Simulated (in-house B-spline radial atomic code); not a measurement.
# Np⁴⁵⁺: excited configurations

Aim: the energies of several excited configurations of Np⁴⁵⁺ above a reference configuration, each from its own self-consistent run.

The numbers are computed with in-house B-spline radial atomic code version 1 (Dirac-Hartree-Fock, average of configuration, Fermi nucleus, basis-set limit), except any that are marked as measured or tabulated.

## Step 1: What is computed

```
element       : neptunium (Z = 93)
charge        : +45
electrons     : 48
configuration : [Kr] 4d10 4f2
Hamiltonian   : Dirac-Coulomb
nucleus       : Fermi, rms radius 5.744 fm
```

Outer shells as boxes (Hund's rule):

[Kr] 4d10 4f2
```
[Kr] core
4d [↑↓][↑↓][↑↓][↑↓][↑↓]
4f [↑ ][↑ ][  ][  ][  ][  ][  ]
```

The boxes draw the filling by Hund's rule, which heavy ions in jj coupling don't follow; these runs average over all states of the configuration.

Input settings:

```ini
Z = 93
electrons = 48.0
configuration = [Kr] 4d10 4f2
hamiltonian = dirac
method = hf
spin_polarised = False
nucleus = fermi
rms_radius = 5.743554869145866
mass_number = 237
atomic_mass = 237.04817164
speed_of_light = 137.035999084
```

This reference run was done before. Its total energy is -27563.653673 hartree, and its levels are (the highest eight at most):

```
orbital  occupation  energy (eV)  <r> (bohr)
  3d5/2           6     -5688.36      0.1371
  4s1/2           2     -3321.58      0.2989
  4p1/2           2     -3151.57      0.2951
  4p3/2           4     -2859.87      0.3232
  4d3/2           4     -2590.63      0.3130
  4d5/2           6     -2533.43      0.3211
  4f5/2    0.857143     -2230.08      0.2931
  4f7/2     1.14286     -2213.60      0.2966
```

## Step 2: Configuration [Kr] 4d10 4f1 8p1

Input settings:

```ini
Z = 93
electrons = 48.0
configuration = [Kr] 4d10 4f1 8p1
hamiltonian = dirac
method = hf
spin_polarised = False
nucleus = fermi
rms_radius = 5.743554869145866
mass_number = 237
atomic_mass = 237.04817164
speed_of_light = 137.035999084
```

## Step 3: Configuration [Kr] 4d10 4f1 8f1

Settings: those of step 2 with these lines changed.

```diff
@@ -2,3 +2,3 @@
 electrons = 48.0
-configuration = [Kr] 4d10 4f1 8p1
+configuration = [Kr] 4d10 4f1 8f1
 hamiltonian = dirac
```

## Step 4: [Kr] 4d9 4f2 8p1

Settings: those of step 3 with these lines changed.

```diff
@@ -2,3 +2,3 @@
 electrons = 48.0
-configuration = [Kr] 4d10 4f1 8f1
+configuration = [Kr] 4d9 4f2 8p1
 hamiltonian = dirac
```

## Step 5: Configuration [Kr] 4d9 4f2 5f1

Settings: those of step 4 with these lines changed.

```diff
@@ -2,3 +2,3 @@
 electrons = 48.0
-configuration = [Kr] 4d9 4f2 8p1
+configuration = [Kr] 4d9 4f2 5f1
 hamiltonian = dirac
```

## Step 6: Configuration [Kr] 4d9 4f2 5g1

Settings: those of step 5 with these lines changed.

```diff
@@ -2,3 +2,3 @@
 electrons = 48.0
-configuration = [Kr] 4d9 4f2 5f1
+configuration = [Kr] 4d9 4f2 5g1
 hamiltonian = dirac
```

Before running: How far above the reference does each configuration lie (order and size, in eV)?

The runs gave:

| net move | configuration | energy above the reference (eV) | with Breit, QED, recoil (eV) | largest <r> (bohr) |
| --- | --- | --- | --- | --- |
| 4d → 5f | [Kr] 4d9 4f2 5f1 | 1234.58 | 1232.79 | 0.586 |
| 4d → 5g | [Kr] 4d9 4f2 5g1 | 1356.79 | 1354.76 | 0.552 |
| 4f → 8p | [Kr] 4d10 4f1 8p1 | 1666.09 | 1666.19 | 1.71 |
| 4f → 8f | [Kr] 4d10 4f1 8f1 | 1730.18 | 1729.96 | 1.79 |
| 4d → 8p | [Kr] 4d9 4f2 8p1 | 2002.24 | 2000.62 | 1.71 |

Quantum defects of the promoted electron, δ = n − ζ/√(−2ε) with ζ = 46 and ε its orbital energy in hartree:

| promotion | δ |
| --- | --- |
| 4d → 5f | 0.330 |
| 4d → 5g | 0.097 |
| 4f → 8p | 0.780 |
| 4f → 8f | 0.350 |
| 4d → 8p | 0.779 |

**Reading.** The lowest of them is 4d → 5f at 1234.58 eV and the highest 4d → 8p at 2002.24 eV. Of those tabulated, the defect is largest for 8p (0.78) and least for 5g (0.10). Two partly filled shells share a symmetry and can mix in the average, which may lower the energy, for: 4d → 5f; 4f → 8f. These are averages over configurations, without correlation, not spectroscopic levels.

Timing: 6 timed runs behind this needed 0.71 to 0.88 s of wall time each (median 0.81 s), on one thread (processor not recorded).
